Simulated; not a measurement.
# InSb₃: a line through a two-coordinate scan

How does the energy of InSb3 (Pm-3m, No. 221; 4 atoms in the cell) vary with c/a of the conventional cell, at volume per atom = 30.12 Å³?

Method: DFT PBE, scalar-relativistic, plane waves, PAW.

16 further runs of the same task are left out: 16 set aside as unsound or not needed.

### 1 The starting structure

The structure is cubic, space group Pm-3m (No. 221). The conventional cell has a = 4.814 Å, b = 4.814 Å, c = 4.814 Å, α = 90.00°, β = 90.00°, γ = 90.00°. Around In (site symmetry m-3m) lie 12 Sb at 3.40 Å. Sb (site symmetry 4/mmm) is surrounded by 4 In at 3.40 Å and 8 Sb at 3.40 Å.

As a file:

```cif
data_structure
_symmetry_space_group_name_H-M 'P 1'
_symmetry_Int_Tables_number 1
_cell_length_a 4.8139
_cell_length_b 4.8139
_cell_length_c 4.8139
_cell_angle_alpha 90.000
_cell_angle_beta 90.000
_cell_angle_gamma 90.000
_cell_volume 111.55
loop_
_atom_site_label
_atom_site_type_symbol
_atom_site_fract_x
_atom_site_fract_y
_atom_site_fract_z
_atom_site_occupancy
In1 In 0.00000 0.00000 0.00000 1
Sb1 Sb 0.50000 0.00000 0.50000 1
Sb2 Sb 0.00000 0.50000 0.50000 1
Sb3 Sb 0.50000 0.50000 0.00000 1
```

It goes back to an entry of the Materials Project, which need not be the stable form.

It is the result of an earlier relaxation at this level (volume 27.89 Å³/atom; gap on the mesh: none (metal)).

### 2 Plan of the line

The energy is mapped over volume and the cell's shape.

First coordinate, volume per atom: 7 values from 25.66 to 30.12 Å³. Second coordinate, c/a of the conventional cell: 7 values from 0.834 to 1.200.

Nothing else is relaxed (symmetry fixes all fractional coordinates). Energies count from the relaxed crystal. Points are written as (first, second).

### 3 The run at (30.12 Å³, 0.834)

Contents of input.yaml:

```yaml
crystal:
  lattice:
    - [5.2478443397, 0.0, 0.0]
    - [0.0, 5.2478443397, 0.0]
    - [0.0, 0.0, 4.3746030416]
  atoms:
    - { symbol: In, position: [0.0, 0.0, 0.0] }
    - { symbol: Sb, position: [0.5, 0.0, 0.5] }
    - { symbol: Sb, position: [0.0, 0.5, 0.5] }
    - { symbol: Sb, position: [0.5, 0.5, 0.0] }
basis:
  ecutwfc: 420
kpoints:
  mp_grid: { grid: [10, 10, 10] }
hamiltonian:
  xc: pbe
  pseudopotentials: { kind: paw, paw: { folder: soft_1 } }
scf:
  occupations: { method: gaussian, width: 0.15 }
output:
  forces: true
  stress: true
  eigenvalues: true
  write_density: true
  write_potential: true
  elf: true
  volumetric_format: npy
```

Launch:

```console
$ dft run input.yaml --threads 2 --pin off --max-ram 4096MiB --backend cpu --events-out ev --progress --plain --runs-dir out
```

The program printed (excerpt; [...] marks lines left out):

```text
Warning: RAYON_NUM_THREADS=2 ignored (pool sized by the plan → 2); use --threads N
[...]
Pseudopotentials: kind: paw
Pseudopotential: In, paw, valence charge 13, recommended cutoff 420 eV (normal), <dir>
Pseudopotential: Sb, paw, valence charge 15, recommended cutoff 420 eV (normal), <dir>
Functional definition: PBE
[...]
Crystal: 4 atoms, lattice volume = 120.476 Å³
Basis set: ecut = 420 eV, 2367 PW (Γ), exchange–correlation on 72×72×60 points (8 copies of the dense FFT grid, shifted against one another)
Bands: 35, of which v1, the nominal top of the filled ones, is band 29 counted from 1 (28 counted from 0)
Symmetry: 16 space group operations
Space group: P4/mmm (ITA 123), of the structure as read, at distance tolerance 4.9e-5 Å
k-points: 126 of 1000
[...]
SCF iter   1: F=—  HF=-25051.018578 eV  |F-HF|=—  |Δ(HF+E_count)|=         —  Δρ=1.44e-2  dr2=6.11e-1  ethr=3.10e-3  ⟨swp⟩=7.3  Hψ=18564  notcnv=0
[...]
SCF iter   8: F=-25050.830943 eV  HF=-25050.830943 eV  |F-HF|=9.39e-9  |Δ(HF+E_count)|=   4.75e-8  Δρ=3.52e-6  dr2=1.72e-8  ethr=1.72e-10  ⟨swp⟩=13.5  Hψ=31981  notcnv=0
[...]
SCF converged after 8 iterations
Free energy (F): -25050.830943 eV
[...]
E sigma→0 (E₀):  -25050.818419 eV
Entropy (-TS):   -0.025048 eV (-6.262 meV/atom)
Fermi energy:    9.674481 eV
[...]
--- Forces (eV/Å), atoms counted from 1 ---
  atom   1  In    -0.00000000     0.00000000     0.00000000
  atom   2  Sb     0.00000000     0.00000000     0.00000000
  atom   3  Sb     0.00000000    -0.00000000     0.00000000
  atom   4  Sb     0.00000000     0.00000000     0.00000000
[...]
--- Stress (GPa, compression-positive) ---
       -3.327614       0.000000       0.000000
        0.000000      -3.327614       0.000000
        0.000000       0.000000      -3.905099
  P = ⅓ Tr σ = -3.5201 GPa (-35.201 kbar)
--- Band table (eV; the first three rows and the last of 126) ---
[...]
```

Run time: 34 s. Hardware: 2 threads of Arm Neoverse N1, shared host; peak memory 0.6 GiB.

Density in a lattice plane of the grid's cell (edges 5.25 and 4.37 Å, at 0.000 of the third edge), which holds In and Sb.

Ten even steps from ' ' (0.04 e/Å³) to '@' (15.12 e/Å³):
```
++==--..                                  ..--==
::::..                                      ..::
                                                
                                                
                                                
                    ..::--::..                  
                  ..--**##**--..                
                  ..==%%@@%%==..                
                  ..--**##**--..                
                    ..::--::..                  
                                                
                                                
                                                
::::..                                      ..::
++==--..                                  ..--==
##**--..                                  ..--**
```
Columns run along the first of these edges and rows up along the second, over one cell in 24 and 16 even steps from the bottom left corner. Atoms in the plane (fractional): In at (0.00, 0.00), Sb at (0.50, 0.50).

ELF in the same plane.

Ten even steps from '0' (0.01) to '9' (0.51):
```
001454432222222223445410
224554443455555434445542
555544456789998765444555
554445679999899997654445
444445799887778899754444
333346998753335789964333
111247998521012589974211
011258997411211479985211
111247998521012589974211
333346998753335789964333
444445799887778899754444
554445679999899997654445
555544456789998765444555
224554443455555434445542
001454432222222223445410
000355432111111123455300
```
Columns run along the first of these edges and rows up along the second, over one cell in 24 and 16 even steps from the bottom left corner. Atoms in the plane (fractional): In at (0.00, 0.00), Sb at (0.50, 0.50).

Both are smooth fields of the valence electrons: close to the nuclei they are not physical.

Maxima of ELF outside the ion cores: 0.52 beside Sb, off the lines to its neighbours, 1.3 Å from Sb.

That is 20.0 meV/atom from the zero.

### 4 The run at (30.12 Å³, 0.886)

input.yaml, as its differences from that of step 3:

```diff
@@ -2,5 +2,5 @@
   lattice:
-    - [5.2478443397, 0.0, 0.0]
-    - [0.0, 5.2478443397, 0.0]
-    - [0.0, 0.0, 4.3746030416]
+    - [5.1428591673, 0.0, 0.0]
+    - [0.0, 5.1428591673, 0.0]
+    - [0.0, 0.0, 4.5550303645]
   atoms:
@@ -23,5 +23 @@
   eigenvalues: true
-  write_density: true
-  write_potential: true
-  elf: true
-  volumetric_format: npy
```

Launch:

```console
$ dft run input.yaml --threads 2 --pin off --max-ram 4096MiB --backend cpu --events-out ev --progress --plain --runs-dir out
```

The program printed (excerpt; [...] marks lines left out):

```text
Warning: RAYON_NUM_THREADS=2 ignored (pool sized by the plan → 2); use --threads N
[...]
[... 4 set-up lines as earlier in the session ...]
[...]
Crystal: 4 atoms, lattice volume = 120.476 Å³
Basis set: ecut = 420 eV, 2391 PW (Γ), exchange–correlation on 72×72×64 points (8 copies of the dense FFT grid, shifted against one another)
Bands: 35, of which v1, the nominal top of the filled ones, is band 29 counted from 1 (28 counted from 0)
[... 2 set-up lines as earlier in the session ...]
k-points: 126 of 1000
[...]
SCF iter   1: F=—  HF=-25051.001346 eV  |F-HF|=—  |Δ(HF+E_count)|=         —  Δρ=1.41e-2  dr2=5.73e-1  ethr=3.10e-3  ⟨swp⟩=7.2  Hψ=18581  notcnv=0
[...]
SCF iter   8: F=-25050.818317 eV  HF=-25050.818317 eV  |F-HF|=3.49e-9  |Δ(HF+E_count)|=   3.71e-7  Δρ=4.95e-6  dr2=3.67e-8  ethr=1.72e-10  ⟨swp⟩=9.8  Hψ=21201  notcnv=0
[...]
SCF converged after 8 iterations
Free energy (F): -25050.818317 eV
[...]
E sigma→0 (E₀):  -25050.806088 eV
Entropy (-TS):   -0.024459 eV (-6.115 meV/atom)
Fermi energy:    9.702771 eV
[...]
--- Forces (eV/Å), atoms counted from 1 ---
  atom   1  In    -0.00000000     0.00000000     0.00000000
  atom   2  Sb     0.00000000     0.00000000     0.00000000
  atom   3  Sb     0.00000000     0.00000000     0.00000000
  atom   4  Sb     0.00000000     0.00000000     0.00000000
[...]
--- Stress (GPa, compression-positive) ---
       -3.244066       0.000000       0.000000
        0.000000      -3.244066       0.000000
        0.000000       0.000000      -3.468546
  P = ⅓ Tr σ = -3.3189 GPa (-33.189 kbar)
--- Band table (eV; the first three rows and the last of 126) ---
[...]
```

Run time: 26 s. Hardware: 2 threads of Arm Neoverse N1, shared host; peak memory 0.62 GiB.

Energy on the map's scale: 23.2 meV/atom.

### 5 Grid point (30.12 Å³, 0.941)

input.yaml, as its differences from that of step 4:

```diff
@@ -2,5 +2,5 @@
   lattice:
-    - [5.1428591673, 0.0, 0.0]
-    - [0.0, 5.1428591673, 0.0]
-    - [0.0, 0.0, 4.5550303645]
+    - [5.0398961634, 0.0, 0.0]
+    - [0.0, 5.0398961634, 0.0]
+    - [0.0, 0.0, 4.7430462793]
   atoms:
```

Launch:

```console
$ dft run input.yaml --threads 2 --pin off --max-ram 4096MiB --backend cpu --events-out ev --progress --plain --runs-dir out
```

The program printed (excerpt; [...] marks lines left out):

```text
[...]
SCF converged after 8 iterations
Free energy (F): -25050.814821 eV
[...]
E sigma→0 (E₀):  -25050.804712 eV
Entropy (-TS):   -0.020219 eV (-5.055 meV/atom)
Fermi energy:    9.714899 eV
[...]
--- Forces (eV/Å), atoms counted from 1 ---
  atom   1  In    -0.00000000     0.00000000     0.00000000
  atom   2  Sb    -0.00000000     0.00000000     0.00000000
  atom   3  Sb     0.00000000     0.00000000     0.00000000
  atom   4  Sb     0.00000000     0.00000000     0.00000000
[...]
--- Stress (GPa, compression-positive) ---
       -3.220550       0.000000       0.000000
        0.000000      -3.220550       0.000000
        0.000000       0.000000      -3.299295
  P = ⅓ Tr σ = -3.2468 GPa (-32.468 kbar)
--- Band table (eV; the first three rows and the last of 126) ---
[...]
```

Wall time 27 s (2 threads of Arm Neoverse N1, shared host); peak memory 0.61 GiB.

On the map this point reads 24.0 meV/atom.

### 6 Grid point (30.12 Å³, 1.000)

input.yaml, as its differences from that of step 5:

```diff
@@ -2,5 +2,5 @@
   lattice:
-    - [5.0398961634, 0.0, 0.0]
-    - [0.0, 5.0398961634, 0.0]
-    - [0.0, 0.0, 4.7430462793]
+    - [4.9389373052, 0.0, 0.0]
+    - [0.0, 4.9389373052, 0.0]
+    - [0.0, 0.0, 4.9389373052]
   atoms:
```

Launch:

```console
$ dft run input.yaml --threads 2 --pin off --max-ram 4096MiB --backend cpu --events-out ev --progress --plain --runs-dir out
```

The program printed (excerpt; [...] marks lines left out):

```text
[...]
SCF converged after 8 iterations
Free energy (F): -25050.813571 eV
[...]
E sigma→0 (E₀):  -25050.802797 eV
Entropy (-TS):   -0.021547 eV (-5.387 meV/atom)
Fermi energy:    9.696966 eV
[...]
--- Forces (eV/Å), atoms counted from 1 ---
  atom   1  In    -0.00000000     0.00000000     0.00000000
  atom   2  Sb     0.00000000    -0.00000000    -0.00000000
  atom   3  Sb     0.00000000    -0.00000000    -0.00000000
  atom   4  Sb     0.00000000    -0.00000000    -0.00000000
[...]
--- Stress (GPa, compression-positive) ---
       -3.254524       0.000000       0.000000
        0.000000      -3.254524      -0.000000
        0.000000       0.000000      -3.254524
  P = ⅓ Tr σ = -3.2545 GPa (-32.545 kbar)
--- Band table (eV; the first three rows and the last of 56) ---
[...]
```

Wall time 13 s (2 threads of Arm Neoverse N1, shared host); peak memory 0.46 GiB.

Energy on the map's scale: 24.4 meV/atom.

### 7 The run at (30.12 Å³, 1.062)

input.yaml, as its differences from that of step 6:

```diff
@@ -2,5 +2,5 @@
   lattice:
-    - [4.9389373052, 0.0, 0.0]
-    - [0.0, 4.9389373052, 0.0]
-    - [0.0, 0.0, 4.9389373052]
+    - [4.8401319385, 0.0, 0.0]
+    - [0.0, 4.8401319385, 0.0]
+    - [0.0, 0.0, 5.1426401847]
   atoms:
```

Launch:

```console
$ dft run input.yaml --threads 2 --pin off --max-ram 4096MiB --backend cpu --events-out ev --progress --plain --runs-dir out
```

The program printed (excerpt; [...] marks lines left out):

```text
Warning: RAYON_NUM_THREADS=2 ignored (pool sized by the plan → 2); use --threads N
[...]
[... 4 set-up lines as earlier in the session ...]
[...]
Crystal: 4 atoms, lattice volume = 120.476 Å³
Basis set: ecut = 420 eV, 2333 PW (Γ), exchange–correlation on 72×72×72 points (8 copies of the dense FFT grid, shifted against one another)
Bands: 35, of which v1, the nominal top of the filled ones, is band 29 counted from 1 (28 counted from 0)
[... 2 set-up lines as earlier in the session ...]
k-points: 126 of 1000
[...]
SCF iter   1: F=—  HF=-25050.991916 eV  |F-HF|=—  |Δ(HF+E_count)|=         —  Δρ=1.40e-2  dr2=5.47e-1  ethr=3.10e-3  ⟨swp⟩=7.3  Hψ=18662  notcnv=0
[...]
SCF iter   8: F=-25050.811695 eV  HF=-25050.811695 eV  |F-HF|=2.47e-9  |Δ(HF+E_count)|=   6.58e-8  Δρ=2.53e-6  dr2=7.88e-9  ethr=1.72e-10  ⟨swp⟩=9.6  Hψ=19315  notcnv=0
[...]
SCF converged after 8 iterations
Free energy (F): -25050.811695 eV
[...]
E sigma→0 (E₀):  -25050.800651 eV
Entropy (-TS):   -0.022088 eV (-5.522 meV/atom)
Fermi energy:    9.714437 eV
[...]
--- Forces (eV/Å), atoms counted from 1 ---
  atom   1  In    -0.00000000     0.00000000     0.00000000
  atom   2  Sb     0.00000000    -0.00000000    -0.00000000
  atom   3  Sb     0.00000000     0.00000000     0.00000000
  atom   4  Sb     0.00000000    -0.00000000    -0.00000000
[...]
--- Stress (GPa, compression-positive) ---
       -3.185085      -0.000000      -0.000000
       -0.000000      -3.185085      -0.000000
       -0.000000      -0.000000      -3.347491
  P = ⅓ Tr σ = -3.2392 GPa (-32.392 kbar)
--- Band table (eV; the first three rows and the last of 126) ---
[...]
```

Wall time 27 s (2 threads of Arm Neoverse N1, shared host); peak memory 0.62 GiB.

On the map this point reads 24.8 meV/atom.

[end of part 1 of 2]
